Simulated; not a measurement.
# Rb2RhF6: a trial structure relaxed

Aim: relax Rb2RhF6 from this start, structure listed in a database for this formula (P-3m1, No. 164), and see where it ends.

Method: DFT PBE, scalar-relativistic, plane waves, PAW.

1 further run of the same task is left out (it didn't finish).

## (1) The structure to begin with

The structure is trigonal, space group P-3m1 (No. 164). The conventional cell has a = 5.907 Å, b = 5.907 Å, c = 4.767 Å, α = 90.00°, β = 90.00°, γ = 120.00°. Around Rb (site symmetry 3m) lie 12 F at 2.93 to 3.05 Å. Rh (site symmetry -3m) has 6 F at 1.93 Å as nearest neighbours. F (site symmetry m) is surrounded by 1 Rh at 1.93 Å.

Coordinates:

```cif
data_structure
_symmetry_space_group_name_H-M 'P-3m1'
_symmetry_Int_Tables_number 164
_cell_length_a 5.9070
_cell_length_b 5.9070
_cell_length_c 4.7674
_cell_angle_alpha 90.000
_cell_angle_beta 90.000
_cell_angle_gamma 120.000
_cell_volume 144.06
loop_
_atom_site_label
_atom_site_type_symbol
_atom_site_symmetry_multiplicity
_atom_site_Wyckoff_symbol
_atom_site_fract_x
_atom_site_fract_y
_atom_site_fract_z
_atom_site_occupancy
Rb1 Rb 2 d 0.33333 0.66667 0.70832 1
Rh1 Rh 1 a 0.00000 0.00000 0.00000 1
F1 F 6 i 0.84316 0.15684 0.77617 1
```

## (2) A first look at the start

input.yaml

```yaml
crystal:
  lattice:
    - [5.9069541782, 0.0, 0.0]
    - [-2.9534770891, 5.1155723773, 0.0]
    - [0.0, 0.0, 4.76739266]
  atoms:
    - { symbol: Rb, position: [0.33333333, 0.66666667, 0.70832262] }
    - { symbol: Rb, position: [0.66666667, 0.33333333, 0.29167738] }
    - { symbol: Rh, position: [0.0, 0.0, 0.0], spin: 1.0 }
    - { symbol: F, position: [0.84315628, 0.15684372, 0.77616506] }
    - { symbol: F, position: [0.84315628, 0.68631256, 0.77616506] }
    - { symbol: F, position: [0.31368744, 0.15684372, 0.77616506] }
    - { symbol: F, position: [0.15684372, 0.84315628, 0.22383494] }
    - { symbol: F, position: [0.15684372, 0.31368744, 0.22383494] }
    - { symbol: F, position: [0.68631256, 0.84315628, 0.22383494] }
basis:
  ecutwfc: 420
kpoints:
  mp_grid: { grid: [6, 6, 4] }
hamiltonian:
  xc: pbe
scf:
  occupations: { method: gaussian, width: 0.1 }
  lower_state_search: "off"
output:
  forces: true
  stress: true
  eigenvalues: true
  populations: true
magnetization:
  spin_polarized: true
```

Launch:

```console
> dft run input.yaml --threads 1 --pin off --max-ram 2560MiB --backend cpu --events-out ev --progress --plain --runs-dir out
```

Output, shortened:

```text
Warning: RAYON_NUM_THREADS=1 ignored (pool sized by the plan → 1); use --threads N
[...]
Pseudopotentials: kind: paw
Pseudopotential: Rb, paw, valence charge 9, recommended cutoff 420 eV (normal), Rb.paw
Pseudopotential: Rh, paw, valence charge 17, recommended cutoff 420 eV (normal), Rh.paw
Pseudopotential: F, paw, valence charge 7, recommended cutoff 420 eV (normal), F.paw
Functional definition: PBE
[...]
Crystal: 9 atoms, lattice volume = 144.058 Å³
Basis set: ecut = 420 eV, 2811 PW (Γ), exchange–correlation on 80×80×64 points (8 copies of the dense FFT grid, shifted against one another)
Bands: 48, of which v1, the nominal top of the filled ones, is band 39 counted from 1 (38 counted from 0)
Symmetry: 12 space group operations
[...]
  atom   7  F      0.13518829    -0.07805099     0.09329953
  atom   8  F      0.00000000     0.15610199     0.09329953
[...]
--- Stress (GPa, compression-positive) ---
        3.095707       0.000000       0.000000
        0.000000       3.095707       0.000000
        0.000000       0.000000       3.074201
  P = ⅓ Tr σ = 3.0885 GPa (30.885 kbar)
--- Band table (eV; the first three rows and the last of 48) ---
[...]
--- Löwdin populations: 9 sites ---
  site symbol       q [e]    m [muB]
     0     Rb      8.1522     0.0003
     1     Rb      8.1522     0.0003
     2     Rh     15.3458     0.6485
     3      F      7.5127     0.0569
     4      F      7.5127     0.0569
     5      F      7.5127     0.0569
     6      F      7.5127     0.0569
     7      F      7.5127     0.0569
     8      F      7.5127     0.0569
  spilling = 0.003550 (of n_electrons = 77.000000)
```

Wall time 18 s (1 thread of Intel Xeon 6975P-C (Granite Rapids), shared host); peak memory 0.6 GiB.

By site:

```tsv
atom	moment in the atom's sphere (μB)	Löwdin electrons
Rb1	0.00	8.15
Rb2	0.00	8.15
Rh3	0.54	15.35
F4	0.05	7.51
F5	0.05	7.51
F6	0.05	7.51
F7	0.05	7.51
F8	0.05	7.51
F9	0.05	7.51
```

The Löwdin counts miss 0.27 of the 77 electrons, which the atomic orbitals do not span, so they are no charges.

From the probe: pressure 3.1 GPa, largest force 0.18 eV/Å, gap on this mesh none (metal). The gap decides the next run's mesh: 6×6×8 points.

## (3) The relaxation

input.yaml, as its differences from that of step 2:

```diff
@@ -8,3 +8,3 @@
     - { symbol: Rb, position: [0.66666667, 0.33333333, 0.29167738] }
-    - { symbol: Rh, position: [0.0, 0.0, 0.0], spin: 1.0 }
+    - { symbol: Rh, position: [0.0, 0.0, 0.0], spin: 0.59 }
     - { symbol: F, position: [0.84315628, 0.15684372, 0.77616506] }
@@ -18,3 +18,3 @@
 kpoints:
-  mp_grid: { grid: [6, 6, 4] }
+  mp_grid: { grid: [6, 6, 8] }
 hamiltonian:
@@ -23,3 +23,2 @@
   occupations: { method: gaussian, width: 0.1 }
-  lower_state_search: "off"
 output:
@@ -31 +30,6 @@
   spin_polarized: true
+relax:
+  adjacent_minimum: "off"
+  f_tol: 0.01
+  max_steps: 80
+  cell: { stress_tol: 0.05 }
```

Launch:

```console
> dft run input.yaml --threads 1 --pin off --max-ram 2560MiB --backend cpu --events-out ev --progress --plain --runs-dir out
```

Output:

```text
Warning: RAYON_NUM_THREADS=1 ignored (pool sized by the plan → 1); use --threads N
Engine: dft, x86_64-unknown-linux-gnu
Pseudopotentials: kind: paw
Pseudopotential: Rb, paw, valence charge 9, recommended cutoff 420 eV (normal), Rb.paw
Pseudopotential: Rh, paw, valence charge 17, recommended cutoff 420 eV (normal), Rh.paw
Pseudopotential: F, paw, valence charge 7, recommended cutoff 420 eV (normal), F.paw
Functional definition: PBE
  parameter kappa = 0.804
  parameter beta = 0.06672455060314922
  exchange = pbe_x(kappa = kappa, mu = beta*pi^2/3)
  correlation = pbe_c(beta = beta)
Crystal: 9 atoms, lattice volume = 144.058 Å³
Basis set: ecut = 420 eV, 2811 PW (Γ), exchange–correlation on 80×80×64 points (8 copies of the dense FFT grid, shifted against one another)
Bands: 48, of which v1, the nominal top of the filled ones, is band 39 counted from 1 (38 counted from 0)
Symmetry: 12 space group operations
Space group: P-3m1 (ITA 164), of the structure as read, at distance tolerance 5.2e-5 Å
Magnetic group: BNS 164.85 (UNI 1315), of the structure as read, at distance tolerance 5.2e-5 Å
k-points: 44 of 288
Non-local potential: Rb, projectors of the file, l = 0: 3, l = 1: 2, l = 2: 2
Non-local potential: Rh, projectors of the file, l = 0: 3, l = 1: 2, l = 2: 2, l = 3: 1
Non-local potential: F, projectors of the file, l = 0: 2, l = 1: 2, l = 2: 1
PAW form: soft (Blöchl's): semilocal exchange-correlation on the pseudo side does not see the compensation charge
PAW one-centre angular grid: Rb, 110 points (default); XC on 64 Gauss nodes
PAW one-centre angular grid: Rh, 590 points (default); XC on 64 Gauss nodes
PAW one-centre angular grid: F, 110 points (default); XC on 64 Gauss nodes
Initial density: superposition of atomic densities (chi_scale 0.1, normalization cell, long waves kept (reshape's long-wave potential 0.02 eV rms))
Starting moments: Σ|m| = 0.59 μB on 1 of 9 sites
Initial wavefunctions: pseudopotential atomic-orbital guess
Functional: x = pbe(κ = 0.804, μ = 0.2195149727645171), c = pbe(β = 0.06672455060314922)
SCF iter   1: F=—  HF=-17797.000871 eV  |F-HF|=—  |Δ(HF+E_count)|=         —  Δρ=6.49e-2 (↑6.38e-2 ↓6.49e-2)  dr2=1.83e1  dr2_m=8.75e-2  M=0.949 μB ∫|m|=0.959 μB  β_m=0.30  ethr=3.10e-3  ⟨swp⟩=7.2  Hψ=17518  notcnv=0  defer=48
Mixer restart at iter 1: flushing history
preconditioner: auto → Kerker (q_TF=auto, 2.458 Å⁻¹)  [metal: Δε(μ)=0.006 eV  Ē_g=13.551 eV  σ=0.100 eV  W_gap=0.03  n_scr=32 (ndim 8)  ℏωp=24.9 eV  f_vac=0.004  D(μ)=7.74/eV (n_scr^D=70)]
spin=Collinear: Kerker preconditioning applied to the charge; magnetization (m = ρ↑ − ρ↓) channel mixes plain (no charge-response kernel on spin).
SCF iter   2: F=—  HF=-17793.474017 eV  |F-HF|=—  |Δ(HF+E_count)|=    3.53e0  Δρ=3.54e-2 (↑3.54e-2 ↓3.23e-2)  dr2=6.69e0  dr2_m=6.81e-2  M=0.991 μB ∫|m|=0.999 μB  β_m=0.43  ethr=3.10e-3  ⟨swp⟩=3.0  Hψ=9681  notcnv=0  defer=156
SCF iter   3: F=—  HF=-17792.222594 eV  |F-HF|=—  |Δ(HF+E_count)|=    1.25e0  Δρ=1.72e-2 (↑1.72e-2 ↓1.59e-2)  dr2=2.91e0  dr2_m=2.28e-2  M=1.000 μB ∫|m|=1.018 μB  β_m=0.71  ethr=3.10e-3  ⟨swp⟩=3.0  Hψ=8270  notcnv=0  defer=163
SCF iter   4: F=—  HF=-17791.100248 eV  |F-HF|=—  |Δ(HF+E_count)|=    1.12e0  Δρ=6.25e-3 (↑6.25e-3 ↓5.67e-3)  dr2=3.73e-1  dr2_m=1.02e-3  M=1.000 μB ∫|m|=1.037 μB  β_m=0.86  ethr=3.10e-3  ⟨swp⟩=4.4  Hψ=8798  notcnv=0  defer=163
SCF iter   5: F=—  HF=-17791.074532 eV  |F-HF|=—  |Δ(HF+E_count)|=   2.57e-2  Δρ=3.51e-3 (↑2.25e-3 ↓3.51e-3)  dr2=6.38e-2  dr2_m=2.49e-3  M=1.000 μB ∫|m|=1.037 μB  β_m=0.93  ethr=4.84e-4  ⟨swp⟩=4.1  Hψ=9360  notcnv=0  defer=181
SCF iter   6: F=—  HF=-17791.070073 eV  |F-HF|=—  |Δ(HF+E_count)|=         —  Δρ=1.83e-3 (↑8.66e-4 ↓1.83e-3)  dr2=7.89e-3  dr2_m=1.02e-3  M=1.000 μB ∫|m|=1.034 μB  β_m=0.93  ethr=8.29e-5  ⟨swp⟩=2.0  Hψ=6312  notcnv=0  defer=181
Mixer restart at iter 6: flushing history
SCF iter   7: F=—  HF=-17791.072501 eV  |F-HF|=—  |Δ(HF+E_count)|=   2.43e-3  Δρ=1.29e-3 (↑4.29e-4 ↓1.29e-3)  dr2=3.68e-3  dr2_m=5.29e-4  M=1.000 μB ∫|m|=1.033 μB  β_m=0.64  ethr=1.03e-5  ⟨swp⟩=1.5  Hψ=4551  notcnv=0  defer=178
SCF iter   8: F=—  HF=-17791.073684 eV  |F-HF|=—  |Δ(HF+E_count)|=   1.18e-3  Δρ=7.45e-4 (↑2.10e-4 ↓7.45e-4)  dr2=9.78e-4  dr2_m=1.85e-4  M=1.000 μB ∫|m|=1.032 μB  β_m=0.98  ethr=4.78e-6  ⟨swp⟩=2.4  Hψ=7473  notcnv=0  defer=178
SCF iter   9: F=—  HF=-17791.073980 eV  |F-HF|=—  |Δ(HF+E_count)|=   2.97e-4  Δρ=2.41e-4 (↑2.10e-4 ↓2.41e-4)  dr2=1.31e-4  dr2_m=5.20e-6  M=1.000 μB ∫|m|=1.032 μB  β_m=0.87  ethr=1.27e-6  ⟨swp⟩=2.0  Hψ=7661  notcnv=0  defer=178
SCF iter  10: F=—  HF=-17791.073948 eV  |F-HF|=—  |Δ(HF+E_count)|=   3.19e-5  Δρ=8.73e-5 (↑5.85e-5 ↓8.73e-5)  dr2=2.64e-5  dr2_m=1.09e-6  M=1.000 μB ∫|m|=1.032 μB  β_m=0.93  ethr=1.70e-7  ⟨swp⟩=2.0  Hψ=7403  notcnv=0  defer=178
SCF iter  11: F=—  HF=-17791.073793 eV  |F-HF|=—  |Δ(HF+E_count)|=   1.56e-4  Δρ=2.17e-5 (↑1.88e-5 ↓2.17e-5)  dr2=2.67e-6  dr2_m=8.65e-8  M=1.000 μB ∫|m|=1.032 μB  β_m=0.95  ethr=3.43e-8  ⟨swp⟩=2.0  Hψ=6724  notcnv=0  defer=178
SCF iter  12: F=—  HF=-17791.073794 eV  |F-HF|=—  |Δ(HF+E_count)|=   1.10e-6  Δρ=8.00e-6 (↑6.65e-6 ↓8.00e-6)  dr2=3.71e-7  dr2_m=1.12e-8  M=1.000 μB ∫|m|=1.032 μB  β_m=0.98  ethr=3.47e-9  ⟨swp⟩=2.0  Hψ=7513  notcnv=0  defer=178
SCF iter  13: F=—  HF=-17791.073794 eV  |F-HF|=—  |Δ(HF+E_count)|=   1.88e-7  Δρ=2.59e-6 (↑2.17e-6 ↓2.59e-6)  dr2=4.39e-8  dr2_m=4.11e-10  M=1.000 μB ∫|m|=1.032 μB  β_m=0.99  ethr=4.82e-10  ⟨swp⟩=2.1  Hψ=6122  notcnv=0  defer=178
SCF iter  14: F=—  HF=-17791.073794 eV  |F-HF|=—  |Δ(HF+E_count)|=   7.63e-9  Δρ=2.93e-6 (↑9.83e-7 ↓2.93e-6)  dr2=1.22e-8  dr2_m=2.37e-9  M=1.000 μB ∫|m|=1.032 μB  β_m=0.99  ethr=5.70e-11  ⟨swp⟩=11.5  Hψ=18210  notcnv=0
SCF iter  15: F=-17791.073794 eV  HF=-17791.073794 eV  |F-HF|=9.46e-10  |Δ(HF+E_count)|=  5.42e-10  Δρ=1.02e-6 (↑3.87e-7 ↓1.02e-6)  dr2=2.69e-9  dr2_m=2.76e-10  M=1.000 μB ∫|m|=1.032 μB  ethr=1.58e-11  ⟨swp⟩=3.0  Hψ=11222  notcnv=0
SCF 1 converged in 15 iterations: F = -17791.073794 eV  dr2 = 2.69e-9
relax step   1: F+E_penalty+E_count = -17791.07379413 eV  Δ(F+E_penalty+E_count) = +0.000e0 eV  max|allowed force component| = 1.558e-1 eV/Å  Δτ_max = 0.0000 Å  P = +3.087 GPa  Ω = 144.058 Å³  (15 SCF iters, dr2 threshold 1.00e-7 eV, accepted)
[... from here on, the SCF cycles and remarks between the steps are left out ...]
relax step   2: F+E_penalty+E_count = -17791.03569880 eV  Δ(F+E_penalty+E_count) = +3.810e-2 eV  max|allowed force component| = 1.743e-1 eV/Å  Δτ_max = 0.0668 Å  P = -1.095 GPa  Ω = 161.660 Å³  energy of the carried Pulay correction = -5.309e-2 eV  (11 SCF iters, dr2 threshold 9.00e-7 eV, accepted)
relax step   3: F+E_penalty+E_count = -17791.11641832 eV  Δ(F+E_penalty+E_count) = -8.072e-2 eV  max|allowed force component| = 5.261e-2 eV/Å  Δτ_max = 0.0364 Å  P = +0.188 GPa  Ω = 153.550 Å³  energy of the carried Pulay correction = -2.940e-2 eV  (11 SCF iters, dr2 threshold 9.00e-7 eV, accepted)
relax step   4: F+E_penalty+E_count = -17791.11776551 eV  Δ(F+E_penalty+E_count) = -1.347e-3 eV  max|allowed force component| = 9.590e-3 eV/Å  Δτ_max = 0.0062 Å  P = +0.056 GPa  Ω = 153.362 Å³  energy of the carried Pulay correction = -2.884e-2 eV  (8 SCF iters, dr2 threshold 1.73e-7 eV, accepted)
relax step   5: F+E_penalty+E_count = -17791.11763788 eV  Δ(F+E_penalty+E_count) = +1.276e-4 eV  max|allowed force component| = 6.870e-3 eV/Å  Δτ_max = 0.0052 Å  P = +0.043 GPa  Ω = 153.422 Å³  energy of the carried Pulay correction = -2.902e-2 eV  (8 SCF iters, dr2 threshold 1.12e-8 eV, accepted)
relax step   6: F+E_penalty+E_count = -17791.16261101 eV  Δ(F+E_penalty+E_count) = -4.497e-2 eV  max|allowed force component| = 7.231e-3 eV/Å  Δτ_max = 0.0000 Å  P = +0.609 GPa  Ω = 153.422 Å³  stress off target by 7.03e-1 GPa  SCF on the basis re-selected at this cell (its energy is not comparable with the rows above)  (10 SCF iters)
relax step   7: F+E_penalty+E_count = -17791.16059109 eV  Δ(F+E_penalty+E_count) = +2.020e-3 eV  max|allowed force component| = 3.828e-3 eV/Å  Δτ_max = 0.0091 Å  P = +0.173 GPa  Ω = 155.910 Å³  energy of the carried Pulay correction = -8.087e-3 eV  (10 SCF iters, dr2 threshold 9.00e-7 eV, accepted)
relax step   8: F+E_penalty+E_count = -17791.15889049 eV  Δ(F+E_penalty+E_count) = +1.701e-3 eV  max|allowed force component| = 9.209e-3 eV/Å  Δτ_max = 0.0023 Å  P = +0.063 GPa  Ω = 156.563 Å³  energy of the carried Pulay correction = -1.040e-2 eV  (10 SCF iters, dr2 threshold 1.54e-7 eV, accepted)
relax step   9: F+E_penalty+E_count = -17791.15722788 eV  Δ(F+E_penalty+E_count) = +1.663e-3 eV  max|allowed force component| = 2.243e-3 eV/Å  Δτ_max = 0.0032 Å  P = +0.015 GPa  Ω = 157.077 Å³  energy of the carried Pulay correction = -1.225e-2 eV  (10 SCF iters, dr2 threshold 1.68e-8 eV, accepted)
relax step  10: F+E_penalty+E_count = -17791.17042372 eV  Δ(F+E_penalty+E_count) = -1.320e-2 eV  max|allowed force component| = 2.317e-3 eV/Å  Δτ_max = 0.0000 Å  P = +0.078 GPa  Ω = 157.077 Å³  stress off target by 1.21e-1 GPa  SCF on the basis re-selected at this cell (its energy is not comparable with the rows above)  (8 SCF iters)
relax step  11: F+E_penalty+E_count = -17791.16895999 eV  Δ(F+E_penalty+E_count) = +1.464e-3 eV  max|allowed force component| = 1.828e-4 eV/Å  Δτ_max = 0.0029 Å  P = +0.008 GPa  Ω = 157.620 Å³  energy of the carried Pulay correction = -1.663e-3 eV  (10 SCF iters, dr2 threshold 3.68e-8 eV, accepted)
relax step  12: F+E_penalty+E_count = -17791.17065302 eV  Δ(F+E_penalty+E_count) = -1.693e-3 eV  max|allowed force component| = 1.637e-4 eV/Å  Δτ_max = 0.0000 Å  P = +0.014 GPa  Ω = 157.620 Å³  stress off target by 3.49e-2 GPa  SCF on the basis re-selected at this cell (its energy is not comparable with the rows above)  (6 SCF iters)
basis re-selected at this cell: Δ(F+E_penalty+E_count) = -1.693e-3 eV, ΔP = +0.006 GPa vs the last step (what re-selecting the basis moved, of the pressure what is left beyond the Pulay correction that the steps carried, after the strain that the cell walked since its last selection, with what the two solves' SCF thresholds leave and, on support functions, any second-order correction that the steps lacked; it is no measure of the basis error at this ecutwfc). This SCF's stress stands 3.49e-2 GPa from its target on what of the cell is left free (relax.cell.stress_tol is 5.00e-2 GPa) and its largest allowed force component is 1.64e-4 eV/Å (relax.f_tol is 1.00e-2 eV/Å): within both
SCF converged after 6 iterations
Magnetization: 1.0000 μB (39.0000 up, 38.0000 down)
Absolute magnetization: 1.0334 μB (∫|ρ↑−ρ↓|, with the PAW one-centre terms)
Spin contamination: 0.0010 ħ² per cell (⟨S²⟩ above its minimum at these occupations)
Per-site moments (μB) at R_I (Å): [(0.0004243200820551641, 1.2563052293749875), (0.00042432008205523875, 1.2563052293749872), (0.5431222604508902, 0.8009845962279727), (0.04736651081463282, 0.8009845962279729), (0.0473665108146328, 0.8009845962279729), (0.04736651081463282, 0.8009845962279727), (0.04736651081463269, 0.8009845962279728), (0.04736651081463283, 0.8009845962279731), (0.0473665108146327, 0.8009845962279731)]
Free energy (F): -17791.170653 eV
Harris-Foulkes:  -17791.170653 eV  (|F-HF|=0.00e0)
Internal energy: -17791.111466 eV  (E = F + TS)
E sigma→0 (E₀):  -17791.141060 eV
Entropy (-TS):   -0.059187 eV (-6.576 meV/atom)
Fermi energy:    3.656791 eV
--- Per-component energies (eV) ---
  E_band       = -762.543759
  E_kinetic    = 2187.033452
  E_local      = -8638.737614  (includes V_loc(G=0)·N_el)
  E_nonlocal   = 1139.542409
  E_hartree    = 3224.046756
  E_xc         = -959.300828
  E_vxc        = -1162.347882  (∫ρ·V_xc dr)
  E_paw        = -10022.546420  (= ΣΔE_a)
  E_vpaw       = -736.140771  (= ΣTr[D̂ρ^β])
  E_aug_tail   = 0.012811  (compensation charges beyond the density's cutoff)
  E_ewald      = -4721.162032
  E_smearing   = -0.059187  (= −TS)
  E_closure    = -0.000000  (closes the sum)
  Σ components = -17791.170653   (vs F -17791.170653, Δ=0.00e0)
--- Forces (eV/Å), atoms counted from 1 ---
  atom   1  Rb     0.00000000    -0.00000000     0.00010619
  atom   2  Rb     0.00000000     0.00000000    -0.00010619
  atom   3  Rh     0.00000000     0.00000000     0.00000000
  atom   4  F     -0.00004974     0.00002872    -0.00016367
  atom   5  F      0.00000000    -0.00005744    -0.00016367
  atom   6  F      0.00004974     0.00002872    -0.00016367
  atom   7  F      0.00004974    -0.00002872     0.00016367
  atom   8  F      0.00000000     0.00005744     0.00016367
  atom   9  F     -0.00004974    -0.00002872     0.00016367
  max |Σ_I F_I| component: 1.30e-18 eV/Å
--- Stress (GPa, compression-positive) ---
        0.003137       0.000000      -0.000000
        0.000000       0.003137       0.000000
       -0.000000       0.000000       0.034920
  P = ⅓ Tr σ = 0.0137 GPa (0.137 kbar)
--- Band table (eV; the first three rows and the last of 88) ---
  k-point 0 ↑: bands = ["-76.0952", "-43.9807", "-43.9288", "-43.9288", "-20.8603", "-20.7864", "-18.6322", "-18.3174", "-18.3174", "-18.1893", "-18.1893", "-18.1310", "-5.1511", "-5.1511", "-5.0621", "-4.8682", "-4.8682", "-4.8277", "-2.2554", "-2.2554", "-1.5729", "-1.3962", "-1.1755", "-1.1755", "-0.4675", "-0.3371", "-0.3371", "0.6650", "0.6650", "0.7035", "0.9076", "0.9076", "1.0458", "1.2583", "1.2583", "1.2844", "2.9626", "3.1850", "3.1850", "6.1067", "6.1067", "8.8144", "11.8538", "12.4318", "12.4318", "12.6596", "12.6596", "12.9446"]
[... 3 lines left out ...]
--- Relaxed structure (9 steps of the walk, 9 accepted, 3 SCFs on fresh bases) ---
  F+E_penalty+E_count = -17791.17065302 eV   max|allowed force component| = 1.637e-4 eV/Å   (the final SCF, on the basis selected at the relaxed cell)
  cell:  # Å, volume = 157.6204 Å³
    - [6.04411852962796, 0.0, 0.0]
    - [-3.02205926481398, 5.234360190142062, -3.1323519203363147e-34]
    - [0.0, -2.9191555611246574e-34, 4.982139291878261]
  atoms:
    - { symbol: Rb, position: [0.3333333333333333, 0.6666666666666666, 0.7123239236806039] }
    - { symbol: Rb, position: [0.6666666666666666, 0.3333333333333333, 0.28767607631939607] }
    - { symbol: Rh, position: [-1.8021217547625164e-19, -3.155573704878358e-19, 5.811853738183028e-19] }
    - { symbol: F, position: [0.8457556159449782, 0.15424438405502197, 0.7835303535903182] }
    - { symbol: F, position: [0.8457556159449781, 0.6915112318899561, 0.7835303535903182] }
    - { symbol: F, position: [0.30848876811004383, 0.15424438405502197, 0.7835303535903182] }
    - { symbol: F, position: [0.15424438405502178, 0.8457556159449778, 0.21646964640968183] }
    - { symbol: F, position: [0.15424438405502197, 0.30848876811004394, 0.21646964640968183] }
    - { symbol: F, position: [0.6915112318899559, 0.8457556159449778, 0.21646964640968183] }
--- Löwdin populations: 9 sites ---
  site symbol       q [e]    m [muB]
     0     Rb      8.1491     0.0003
     1     Rb      8.1491     0.0003
     2     Rh     15.3426     0.6535
     3      F      7.5149     0.0559
     4      F      7.5149     0.0559
     5      F      7.5149     0.0559
     6      F      7.5149     0.0559
     7      F      7.5149     0.0559
     8      F      7.5149     0.0559
  spilling = 0.003507 (of n_electrons = 77.000000)
```

Wall time 4.7 min (1 thread of Intel Xeon 6975P-C (Granite Rapids), shared host); peak memory 0.81 GiB.

Relaxation path:

```
step  E - E(step 1) (eV/cell)  largest force component (eV/Å)  pressure (GPa)  volume (Å³)
   1                   0.0000                          0.1558            3.09       144.06
   2                   0.0381                          0.1743           -1.10       161.66
   3                  -0.0426                          0.0526            0.19       153.55
   4                  -0.0440                          0.0096            0.06       153.36
   5                  -0.0438                          0.0069            0.04       153.42
   6                  -0.0888                          0.0072            0.61       153.42
   7                  -0.0868                          0.0038            0.17       155.91
   8                  -0.0851                          0.0092            0.06       156.56
   9                  -0.0834                          0.0022            0.01       157.08
  10                  -0.0966                          0.0023            0.08       157.08
  11                  -0.0952                          0.0002            0.01       157.62
  12                  -0.0969                          0.0002            0.01       157.62
```

Step 1 is the start. Steps 6, 10, 12 each repeat the geometry before them on a plane-wave basis chosen anew, so the energy can jump there without any move. The walk judges its steps with a correction for the finite basis (Pulay term) that this column leaves out, so accepted steps can climb here and lower ones be refused.

|  | before | after | change |
| --- | --- | --- | --- |
| a (Å) | 5.907 | 6.044 | +2.3 % |
| b (Å) | 5.907 | 6.044 | +2.3 % |
| c (Å) | 4.767 | 4.982 | +4.5 % |
| volume (Å³/atom) | 16.01 | 17.51 | +9.4 % |
| shortest distance (Å) | 1.927 | 1.942 | +0.8 % |
| space group (0.01 Å) | P-3m1 | P-3m1 | same |

Forces and stress were held to the start's 12 operations: a distortion of lower symmetry was not tested.

By site:

```tsv
atom	moment in the atom's sphere (μB)	Löwdin electrons
Rb1	0.00	8.15
Rb2	0.00	8.15
Rh3	0.54	15.34
F4	0.05	7.51
F5	0.05	7.51
F6	0.05	7.51
F7	0.05	7.51
F8	0.05	7.51
F9	0.05	7.51
```

The Löwdin counts miss 0.27 of the 77 electrons, which the atomic orbitals do not span, so they are no charges.

(Part 1 of 3 ends here.)
